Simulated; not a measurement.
**InSb: energies, forces and stress near the listed structure**

How do energy, forces, pressure and gap of InSb change under further strains and shifts? Each case is one self-consistent run.

Program: an electronic-structure code. Level of theory: DFT PBEsol, scalar-relativistic, plane waves, PAW. These are calculated values, not measurements.

### Step 1. The system as given

Symmetry: Pmm2, No. 25, orthorhombic system. Conventional cell: a = 3.041 Å, b = 6.147 Å, c = 3.139 Å, α = 90.00°, β = 90.00°, γ = 90.00°. Around In (site symmetry mm2) lie 4 In at 3.04 to 3.14 Å and 2 Sb at 3.18 Å. Sb (site symmetry mm2) is surrounded by 4 Sb at 3.04 to 3.14 Å and 2 In at 3.18 Å.

As a file:

```cif
data_structure
_symmetry_space_group_name_H-M 'Pmm2'
_symmetry_Int_Tables_number 25
_cell_length_a 3.0415
_cell_length_b 6.1468
_cell_length_c 3.1394
_cell_angle_alpha 90.000
_cell_angle_beta 90.000
_cell_angle_gamma 90.000
_cell_volume 58.69
loop_
_atom_site_label
_atom_site_type_symbol
_atom_site_symmetry_multiplicity
_atom_site_Wyckoff_symbol
_atom_site_fract_x
_atom_site_fract_y
_atom_site_fract_z
_atom_site_occupancy
In1 In 1 b 0.00000 0.50000 0.99752 1
Sb1 Sb 1 a 0.00000 0.00000 0.25248 1
```

The structure comes from the Materials Project (structure only).

### Step 2. A change within a subgroup

The change: strain xx, yy, zz, yz, xz, xy = +0.1, +5.7, +6.5, -2.7, +0.0, +0.0 %; atoms moved by 0.15 Å root mean square, at most 0.15 Å.

The input, input.yaml:

```yaml
crystal:
  lattice:
    - [3.0451735849, 0.0, 0.0]
    - [0.0, 6.500048001, -0.168792501]
    - [0.0, -0.0862083908, 3.3434477108]
  atoms:
    - { symbol: In, position: [0.0, 0.0221146145, 1.0177229978] }
    - { symbol: Sb, position: [0.0, 0.4778853855, 0.2322770022] }
basis:
  ecutwfc: 420
kpoints:
  mp_grid: { grid: [14, 8, 14] }
hamiltonian:
  xc: pbesol
scf:
  occupations: { method: gaussian, width: 0.1 }
output:
  forces: true
  stress: true
  eigenvalues: true
```

What it wrote:

```text
Warning: RAYON_NUM_THREADS=1 ignored (pool sized by the plan → 1); use --threads N
Engine: dft, aarch64-unknown-linux-gnu
Pseudopotentials: kind: paw
Pseudopotential: In, paw, valence charge 13, recommended cutoff 420 eV (normal), In.paw
Pseudopotential: Sb, paw, valence charge 15, recommended cutoff 420 eV (normal), Sb.paw
Functional definition: PBEsol
  exchange = pbesol_x
  correlation = pbesol_c
Crystal: 2 atoms, lattice volume = 66.135 Å³
Basis set: ecut = 420 eV, 1283 PW (Γ), exchange–correlation on 48×90×48 points (8 copies of the dense FFT grid, shifted against one another)
Bands: 18, of which v1, the nominal top of the filled ones, is band 14 counted from 1 (13 counted from 0)
Symmetry: 2 space group operations
Space group: Pm (ITA 6), of the structure as read, at distance tolerance 4.0e-5 Å
k-points: 464 of 1568 (time reversal used)
Non-local potential: In, projectors of the file, l = 0: 2, l = 1: 2, l = 2: 2, l = 3: 2
Non-local potential: Sb, projectors of the file, l = 0: 2, l = 1: 2, l = 2: 2, l = 3: 2
PAW form: soft (Blöchl's): semilocal exchange-correlation on the pseudo side does not see the compensation charge
PAW frozen core: In, regenerated for the run's functional, and the local potential with it (the file was generated under x = pbe(κ = 0.804, μ = 0.2195149727645171), c = pbe(β = 0.06672455060314922))
PAW frozen core: Sb, regenerated for the run's functional, and the local potential with it (the file was generated under x = pbe(κ = 0.804, μ = 0.2195149727645171), c = pbe(β = 0.06672455060314922))
PAW one-centre angular grid: In, 590 points (default); XC on 64 Gauss nodes
PAW one-centre angular grid: Sb, 590 points (default); XC on 64 Gauss nodes
Initial density: superposition of atomic densities (neutral atoms: chi_scale 0, normalization atom), corrected by the library's trained network
Initial wavefunctions: pseudopotential atomic-orbital guess
Functional: x = pbesol(κ = 0.804, μ = 0.12345679012345678), c = pbesol(β = 0.046)
SCF iter   1: F=—  HF=-11933.096095 eV  |F-HF|=—  |Δ(HF+E_count)|=         —  Δρ=2.85e-3  dr2=1.04e-2  ethr=1.77e-3  ⟨swp⟩=5.8  Hψ=42303  notcnv=0
preconditioner: auto → Kerker (q_TF=auto, 2.364 Å⁻¹)  [metal: Δε(μ)=0.012 eV  Ē_g=13.333 eV  σ=0.100 eV  W_gap=0.07  n_scr=16 (ndim 8)  ℏωp=19.4 eV  f_vac=0.004  D(μ)=1.22/eV (n_scr^D=2)]
SCF iter   2: F=—  HF=-11933.092040 eV  |F-HF|=—  |Δ(HF+E_count)|=   4.05e-3  Δρ=1.67e-3  dr2=4.18e-3  ethr=3.72e-5  ⟨swp⟩=1.6  Hψ=12443  notcnv=0
SCF iter   3: F=—  HF=-11933.091158 eV  |F-HF|=—  |Δ(HF+E_count)|=   8.83e-4  Δρ=6.59e-4  dr2=2.36e-4  ethr=1.49e-5  ⟨swp⟩=2.2  Hψ=13178  notcnv=0
SCF iter   4: F=—  HF=-11933.091097 eV  |F-HF|=—  |Δ(HF+E_count)|=   6.04e-5  Δρ=2.31e-4  dr2=5.87e-5  ethr=8.43e-7  ⟨swp⟩=2.0  Hψ=14633  notcnv=0
SCF iter   5: F=—  HF=-11933.091083 eV  |F-HF|=—  |Δ(HF+E_count)|=   1.48e-5  Δρ=6.58e-5  dr2=7.64e-6  ethr=2.10e-7  ⟨swp⟩=2.0  Hψ=11624  notcnv=0
SCF iter   6: F=—  HF=-11933.091083 eV  |F-HF|=—  |Δ(HF+E_count)|=   5.35e-7  Δρ=2.42e-5  dr2=6.35e-7  ethr=2.73e-8  ⟨swp⟩=2.1  Hψ=9460  notcnv=0
SCF iter   7: F=-11933.091083 eV  HF=-11933.091083 eV  |F-HF|=2.38e-8  |Δ(HF+E_count)|=   2.06e-8  Δρ=6.19e-6  dr2=5.70e-8  ethr=3.57e-10  ⟨swp⟩=6.8  Hψ=40666  notcnv=0
SCF 1 converged in 7 iterations: F = -11933.091083 eV  dr2 = 5.70e-8
SCF converged after 7 iterations
Free energy (F): -11933.091083 eV
Harris-Foulkes:  -11933.091083 eV  (|F-HF|=2.38e-8)
Internal energy: -11933.085092 eV  (E = F + TS)
E sigma→0 (E₀):  -11933.088087 eV
Entropy (-TS):   -0.005991 eV (-2.996 meV/atom)
Fermi energy:    7.636942 eV
--- Per-component energies (eV) ---
  E_band       = -252.884842
  E_kinetic    = 446.243776
  E_local      = -2967.652875  (includes V_loc(G=0)·N_el)
  E_nonlocal   = 731.029392
  E_hartree    = 1262.216537
  E_xc         = -349.827995
  E_vxc        = -194.776455  (∫ρ·V_xc dr)
  E_paw        = -8580.751560  (= ΣΔE_a)
  E_vpaw       = -792.165959  (= ΣTr[D̂ρ^β])
  E_aug_tail   = 0.000023  (compensation charges beyond the density's cutoff)
  E_ewald      = -2474.910150
  E_core_change = 0.567760  (= ΣΔE_core)
  E_smearing   = -0.005991  (= −TS)
  E_closure    = 0.000000  (closes the sum)
  Σ components = -11933.091083   (vs F -11933.091083, Δ=0.00e0)
--- Forces (eV/Å), atoms counted from 1 ---
  atom   1  In     0.00000000    -0.26175752    -0.02324849
  atom   2  Sb    -0.00000000     0.26171563     0.02324736
  max |Σ_I F_I| component: 4.19e-5 eV/Å
--- Stress (GPa, compression-positive) ---
       -3.096012       0.000000      -0.000000
        0.000000      -3.589355       0.722512
       -0.000000       0.722512      -6.777197
  P = ⅓ Tr σ = -4.4875 GPa (-44.875 kbar)
--- Band table (eV; the first three rows and the last of 464) ---
  k-point 0: bands = ["-21.3363", "-21.2000", "-21.1792", "-21.1642", "-21.1527", "-7.1131", "-6.8790", "-6.6714", "-6.5835", "-6.5514", "-3.3777", "1.0404", "3.8131", "10.2884", "12.1970", "12.6576", "13.3520", "15.4094"]
  k-point 1: bands = ["-21.3346", "-21.1980", "-21.1801", "-21.1653", "-21.1526", "-7.1077", "-6.8697", "-6.6775", "-6.5833", "-6.5551", "-3.3193", "1.1035", "3.8786", "9.5621", "12.2031", "12.7128", "13.1770", "15.5497"]
  k-point 2: bands = ["-21.3301", "-21.1920", "-21.1827", "-21.1683", "-21.1524", "-7.0942", "-6.8422", "-6.6946", "-6.5837", "-6.5650", "-3.1466", "1.2923", "4.0717", "8.1904", "11.8294", "12.3587", "12.8732", "15.6511"]
  k-point 463: bands = ["-21.2605", "-21.2109", "-21.1802", "-21.1451", "-21.1121", "-6.9124", "-6.8160", "-6.7550", "-6.6407", "-6.3856", "1.3177", "4.6580", "5.7368", "6.2130", "7.7280", "8.2576", "10.8655", "11.0895"]
```

It took 54 s on 1 thread of an Arm CPU, shared host; peak memory 0.78 GiB.

### Step 3. A change within the space group

The change: strain xx, yy, zz, yz, xz, xy = -7.6, -0.1, -3.2, +0.0, +0.0, +0.0 %; atoms moved by 0.10 Å root mean square, at most 0.10 Å.

The input, input.yaml:

```yaml
crystal:
  lattice:
    - [2.8095818609, 0.0, 0.0]
    - [0.0, 6.1412563665, 0.0]
    - [0.0, 0.0, 3.0403056053]
  atoms:
    - { symbol: In, position: [0.0, 0.0, 1.0293760479] }
    - { symbol: Sb, position: [0.0, 0.5, 0.2206239521] }
basis:
  ecutwfc: 420
kpoints:
  mp_grid: { grid: [14, 8, 14] }
hamiltonian:
  xc: pbesol
scf:
  occupations: { method: gaussian, width: 0.1 }
output:
  forces: true
  stress: true
  eigenvalues: true
  populations: true
```

What it wrote:

```text
Warning: RAYON_NUM_THREADS=1 ignored (pool sized by the plan → 1); use --threads N
Engine: dft, aarch64-unknown-linux-gnu
Pseudopotentials: kind: paw
Pseudopotential: In, paw, valence charge 13, recommended cutoff 420 eV (normal), In.paw
Pseudopotential: Sb, paw, valence charge 15, recommended cutoff 420 eV (normal), Sb.paw
Functional definition: PBEsol
  exchange = pbesol_x
  correlation = pbesol_c
Crystal: 2 atoms, lattice volume = 52.459 Å³
Basis set: ecut = 420 eV, 1015 PW (Γ), exchange–correlation on 40×90×48 points (8 copies of the dense FFT grid, shifted against one another)
Bands: 18, of which v1, the nominal top of the filled ones, is band 14 counted from 1 (13 counted from 0)
Symmetry: 4 space group operations
Space group: Pmm2 (ITA 25), of the structure as read, at distance tolerance 3.7e-5 Å
k-points: 320 of 1568 (time reversal used)
Non-local potential: In, projectors of the file, l = 0: 2, l = 1: 2, l = 2: 2, l = 3: 2
Non-local potential: Sb, projectors of the file, l = 0: 2, l = 1: 2, l = 2: 2, l = 3: 2
PAW form: soft (Blöchl's): semilocal exchange-correlation on the pseudo side does not see the compensation charge
PAW frozen core: In, regenerated for the run's functional, and the local potential with it (the file was generated under x = pbe(κ = 0.804, μ = 0.2195149727645171), c = pbe(β = 0.06672455060314922))
PAW frozen core: Sb, regenerated for the run's functional, and the local potential with it (the file was generated under x = pbe(κ = 0.804, μ = 0.2195149727645171), c = pbe(β = 0.06672455060314922))
PAW one-centre angular grid: In, 590 points (default); XC on 64 Gauss nodes
PAW one-centre angular grid: Sb, 590 points (default); XC on 64 Gauss nodes
Initial density: superposition of atomic densities (neutral atoms: chi_scale 0, normalization atom), corrected by the library's trained network
Initial wavefunctions: pseudopotential atomic-orbital guess
Functional: x = pbesol(κ = 0.804, μ = 0.12345679012345678), c = pbesol(β = 0.046)
SCF iter   1: F=—  HF=-11933.245780 eV  |F-HF|=—  |Δ(HF+E_count)|=         —  Δρ=3.51e-3  dr2=7.36e-3  ethr=1.77e-3  ⟨swp⟩=5.7  Hψ=28837  notcnv=0
preconditioner: auto → Kerker (q_TF=auto, 2.457 Å⁻¹)  [metal: Δε(μ)=0.009 eV  Ē_g=14.247 eV  σ=0.100 eV  W_gap=0.05  n_scr=12 (ndim 8)  ℏωp=21.8 eV  f_vac=0.000  D(μ)=1.30/eV (n_scr^D=6)]
SCF iter   2: F=—  HF=-11933.241819 eV  |F-HF|=—  |Δ(HF+E_count)|=   3.96e-3  Δρ=2.01e-3  dr2=2.75e-3  ethr=2.63e-5  ⟨swp⟩=2.2  Hψ=10048  notcnv=0
SCF iter   3: F=—  HF=-11933.241085 eV  |F-HF|=—  |Δ(HF+E_count)|=   7.34e-4  Δρ=6.27e-4  dr2=1.39e-4  ethr=9.82e-6  ⟨swp⟩=2.1  Hψ=10124  notcnv=0
SCF iter   4: F=—  HF=-11933.241034 eV  |F-HF|=—  |Δ(HF+E_count)|=   5.11e-5  Δρ=2.49e-4  dr2=5.37e-5  ethr=4.95e-7  ⟨swp⟩=2.0  Hψ=10157  notcnv=0
SCF iter   5: F=—  HF=-11933.241021 eV  |F-HF|=—  |Δ(HF+E_count)|=   1.30e-5  Δρ=1.35e-4  dr2=1.14e-5  ethr=1.92e-7  ⟨swp⟩=2.1  Hψ=9984  notcnv=0
SCF iter   6: F=—  HF=-11933.241018 eV  |F-HF|=—  |Δ(HF+E_count)|=   2.73e-6  Δρ=3.37e-5  dr2=7.63e-7  ethr=4.07e-8  ⟨swp⟩=2.6  Hψ=10217  notcnv=0
SCF iter   7: F=-11933.241018 eV  HF=-11933.241018 eV  |F-HF|=1.28e-8  |Δ(HF+E_count)|=   1.53e-7  Δρ=6.04e-6  dr2=2.12e-8  ethr=3.57e-10  ⟨swp⟩=4.1  Hψ=26730  notcnv=0
SCF 1 converged in 7 iterations: F = -11933.241018 eV  dr2 = 2.12e-8
SCF converged after 7 iterations
Free energy (F): -11933.241018 eV
Harris-Foulkes:  -11933.241018 eV  (|F-HF|=1.28e-8)
Internal energy: -11933.234919 eV  (E = F + TS)
E sigma→0 (E₀):  -11933.237968 eV
Entropy (-TS):   -0.006100 eV (-3.050 meV/atom)
Fermi energy:    10.849533 eV
--- Per-component energies (eV) ---
  E_band       = -171.190956
  E_kinetic    = 451.998296
  E_local      = -2610.890364  (includes V_loc(G=0)·N_el)
  E_nonlocal   = 731.917939
  E_hartree    = 1124.230165
  E_xc         = -352.700273
  E_vxc        = -198.654398  (∫ρ·V_xc dr)
  E_paw        = -8581.877603  (= ΣΔE_a)
  E_vpaw       = -794.031156  (= ΣTr[D̂ρ^β])
  E_aug_tail   = 0.000023  (compensation charges beyond the density's cutoff)
  E_ewald      = -2696.480861
  E_core_change = 0.567760  (= ΣΔE_core)
  E_smearing   = -0.006100  (= −TS)
  E_closure    = -0.000000  (closes the sum)
  Σ components = -11933.241018   (vs F -11933.241018, Δ=0.00e0)
--- Forces (eV/Å), atoms counted from 1 ---
  atom   1  In    -0.00000000     0.00000000     0.00334912
  atom   2  Sb     0.00000000     0.00000000    -0.00334900
  max |Σ_I F_I| component: 1.25e-7 eV/Å
--- Stress (GPa, compression-positive) ---
       12.501810      -0.000000       0.000000
       -0.000000      -0.917762      -0.000000
        0.000000      -0.000000       2.715253
  P = ⅓ Tr σ = 4.7664 GPa (47.664 kbar)
--- Band table (eV; the first three rows and the last of 320) ---
  k-point 0: bands = ["-18.4755", "-18.2186", "-18.1101", "-18.1045", "-18.0991", "-4.3903", "-3.9943", "-3.5494", "-3.4270", "-3.3356", "-1.6491", "3.3068", "5.6272", "14.6634", "15.4554", "17.2427", "17.8608", "19.3642"]
  k-point 1: bands = ["-18.4714", "-18.2128", "-18.1133", "-18.1071", "-18.0988", "-4.3799", "-3.9740", "-3.5638", "-3.4261", "-3.3446", "-1.5687", "3.3875", "5.7132", "13.6243", "15.5196", "17.3273", "17.8865", "19.4374"]
  k-point 2: bands = ["-18.4607", "-18.1957", "-18.1223", "-18.1143", "-18.0982", "-4.3538", "-3.9139", "-3.6038", "-3.4233", "-3.3700", "-1.3285", "3.6317", "5.9665", "11.8004", "15.6688", "16.4016", "17.5751", "19.3366"]
  k-point 319: bands = ["-18.3063", "-18.2311", "-18.1581", "-18.0721", "-17.9825", "-4.0671", "-3.8689", "-3.7447", "-3.4946", "-3.0478", "5.4705", "7.2228", "8.3390", "10.0245", "10.8084", "11.5179", "13.6362", "15.4273"]
--- Löwdin populations: 2 sites ---
  site symbol       q [e]
     0     In     13.0659
     1     Sb     14.8750
  spilling = 0.002112 (of n_electrons = 28.000000)
```

Run time: 43 s. Hardware: 1 thread of an Arm CPU, shared host; peak memory 0.56 GiB.

Site by site:

```
atom  Löwdin electrons
 In1             13.07
 Sb2             14.88
```

### Step 4. A change within a subgroup

The change: strain xx, yy, zz, yz, xz, xy = +5.1, +1.4, +2.9, +0.0, +0.0, +0.4 %; atoms moved by 0.15 Å root mean square, at most 0.15 Å.

The input, input.yaml:

```yaml
crystal:
  lattice:
    - [3.1980071006, 0.0127741446, 0.0]
    - [0.02581677, 6.2305086285, 0.0]
    - [0.0, 0.0, 3.2315274948]
  atoms:
    - { symbol: In, position: [0.0, 0.0, 0.9497434282] }
    - { symbol: Sb, position: [0.0, 0.5, 0.3002565718] }
basis:
  ecutwfc: 420
kpoints:
  mp_grid: { grid: [14, 8, 14] }
hamiltonian:
  xc: pbesol
scf:
  occupations: { method: gaussian, width: 0.1 }
output:
  forces: true
  stress: true
  eigenvalues: true
```

What it wrote:

```text
Warning: RAYON_NUM_THREADS=1 ignored (pool sized by the plan → 1); use --threads N
Engine: dft, aarch64-unknown-linux-gnu
Pseudopotentials: kind: paw
Pseudopotential: In, paw, valence charge 13, recommended cutoff 420 eV (normal), In.paw
Pseudopotential: Sb, paw, valence charge 15, recommended cutoff 420 eV (normal), Sb.paw
Functional definition: PBEsol
  exchange = pbesol_x
  correlation = pbesol_c
Crystal: 2 atoms, lattice volume = 64.388 Å³
Basis set: ecut = 420 eV, 1249 PW (Γ), exchange–correlation on 48×90×48 points (8 copies of the dense FFT grid, shifted against one another)
Bands: 18, of which v1, the nominal top of the filled ones, is band 14 counted from 1 (13 counted from 0)
Symmetry: 2 space group operations
Space group: P2 (ITA 3), of the structure as read, at distance tolerance 4.0e-5 Å
k-points: 464 of 1568 (time reversal used)
Non-local potential: In, projectors of the file, l = 0: 2, l = 1: 2, l = 2: 2, l = 3: 2
Non-local potential: Sb, projectors of the file, l = 0: 2, l = 1: 2, l = 2: 2, l = 3: 2
PAW form: soft (Blöchl's): semilocal exchange-correlation on the pseudo side does not see the compensation charge
PAW frozen core: In, regenerated for the run's functional, and the local potential with it (the file was generated under x = pbe(κ = 0.804, μ = 0.2195149727645171), c = pbe(β = 0.06672455060314922))
PAW frozen core: Sb, regenerated for the run's functional, and the local potential with it (the file was generated under x = pbe(κ = 0.804, μ = 0.2195149727645171), c = pbe(β = 0.06672455060314922))
PAW one-centre angular grid: In, 590 points (default); XC on 64 Gauss nodes
PAW one-centre angular grid: Sb, 590 points (default); XC on 64 Gauss nodes
Initial density: superposition of atomic densities (neutral atoms: chi_scale 0, normalization atom), corrected by the library's trained network
Initial wavefunctions: pseudopotential atomic-orbital guess
Functional: x = pbesol(κ = 0.804, μ = 0.12345679012345678), c = pbesol(β = 0.046)
SCF iter   1: F=—  HF=-11933.188208 eV  |F-HF|=—  |Δ(HF+E_count)|=         —  Δρ=3.05e-3  dr2=1.29e-2  ethr=1.77e-3  ⟨swp⟩=5.6  Hψ=41297  notcnv=0
preconditioner: auto → Kerker (q_TF=auto, 2.375 Å⁻¹)  [metal: Δε(μ)=0.009 eV  Ē_g=13.296 eV  σ=0.100 eV  W_gap=0.05  n_scr=16 (ndim 8)  ℏωp=19.6 eV  f_vac=0.000  D(μ)=1.46/eV (n_scr^D=8)]
SCF iter   2: F=—  HF=-11933.183825 eV  |F-HF|=—  |Δ(HF+E_count)|=   4.38e-3  Δρ=1.77e-3  dr2=5.32e-3  ethr=4.60e-5  ⟨swp⟩=1.5  Hψ=12344  notcnv=0
SCF iter   3: F=—  HF=-11933.182626 eV  |F-HF|=—  |Δ(HF+E_count)|=   1.20e-3  Δρ=5.82e-4  dr2=2.05e-4  ethr=1.90e-5  ⟨swp⟩=2.2  Hψ=13181  notcnv=0
SCF iter   4: F=—  HF=-11933.182666 eV  |F-HF|=—  |Δ(HF+E_count)|=   4.01e-5  Δρ=6.25e-4  dr2=1.74e-4  ethr=7.31e-7  ⟨swp⟩=2.0  Hψ=14813  notcnv=0
SCF iter   5: F=—  HF=-11933.182576 eV  |F-HF|=—  |Δ(HF+E_count)|=   8.93e-5  Δρ=1.68e-4  dr2=1.56e-5  ethr=6.21e-7  ⟨swp⟩=2.8  Hψ=15945  notcnv=0
SCF iter   6: F=—  HF=-11933.182569 eV  |F-HF|=—  |Δ(HF+E_count)|=   6.98e-6  Δρ=2.35e-5  dr2=5.24e-7  ethr=5.57e-8  ⟨swp⟩=2.7  Hψ=16163  notcnv=0
SCF iter   7: F=-11933.182569 eV  HF=-11933.182569 eV  |F-HF|=1.72e-8  |Δ(HF+E_count)|=   8.37e-8  Δρ=5.02e-6  dr2=3.00e-8  ethr=3.57e-10  ⟨swp⟩=6.9  Hψ=38462  notcnv=0
SCF 1 converged in 7 iterations: F = -11933.182569 eV  dr2 = 3.00e-8
SCF converged after 7 iterations
Free energy (F): -11933.182569 eV
Harris-Foulkes:  -11933.182569 eV  (|F-HF|=1.72e-8)
Internal energy: -11933.175246 eV  (E = F + TS)
E sigma→0 (E₀):  -11933.178907 eV
Entropy (-TS):   -0.007324 eV (-3.662 meV/atom)
Fermi energy:    7.958294 eV
--- Per-component energies (eV) ---
  E_band       = -242.559280
  E_kinetic    = 445.616915
  E_local      = -2857.745385  (includes V_loc(G=0)·N_el)
  E_nonlocal   = 730.853262
  E_hartree    = 1212.434910
  E_xc         = -349.783588
  E_vxc        = -194.685019  (∫ρ·V_xc dr)
  E_paw        = -8580.346333  (= ΣΔE_a)
  E_vpaw       = -791.472452  (= ΣTr[D̂ρ^β])
  E_aug_tail   = 0.000024  (compensation charges beyond the density's cutoff)
  E_ewald      = -2534.772811
  E_core_change = 0.567760  (= ΣΔE_core)
  E_smearing   = -0.007324  (= −TS)
  E_closure    = 0.000000  (closes the sum)
  Σ components = -11933.182569   (vs F -11933.182569, Δ=0.00e0)
--- Forces (eV/Å), atoms counted from 1 ---
  atom   1  In     0.00000000    -0.00000000     0.03377318
  atom   2  Sb     0.00000000     0.00000000    -0.03377505
  max |Σ_I F_I| component: 1.87e-6 eV/Å
--- Stress (GPa, compression-positive) ---
       -6.022218      -0.089972       0.000000
       -0.089972      -5.295018       0.000000
        0.000000       0.000000      -5.149263
  P = ⅓ Tr σ = -5.4888 GPa (-54.888 kbar)
--- Band table (eV; the first three rows and the last of 464) ---
  k-point 0: bands = ["-20.9371", "-20.8444", "-20.8158", "-20.8046", "-20.8022", "-6.6822", "-6.5049", "-6.2817", "-6.2617", "-6.2064", "-2.9266", "1.6269", "4.0354", "11.4891", "11.7184", "13.2033", "14.6754", "15.8517"]
  k-point 1: bands = ["-20.9334", "-20.8426", "-20.8172", "-20.8062", "-20.8021", "-6.6699", "-6.4973", "-6.2902", "-6.2610", "-6.2125", "-2.8593", "1.6949", "4.1131", "10.6490", "11.7839", "13.1885", "14.5640", "15.9185"]
  k-point 2: bands = ["-20.9238", "-20.8369", "-20.8212", "-20.8107", "-20.8018", "-6.6395", "-6.4719", "-6.3137", "-6.2592", "-6.2295", "-2.6589", "1.8981", "4.3436", "9.1135", "11.9756", "13.0553", "13.2170", "16.1639"]
  k-point 463: bands = ["-20.8827", "-20.8346", "-20.8335", "-20.7824", "-20.7646", "-6.5225", "-6.4216", "-6.4070", "-6.2567", "-6.0633", "1.6423", "5.4632", "5.6266", "6.5047", "7.6408", "8.4060", "11.1501", "11.8272"]
```

Run time: 57 s. Hardware: 1 thread of an Arm CPU, shared host; peak memory 0.77 GiB.

(Continued in part 2 of 2.)
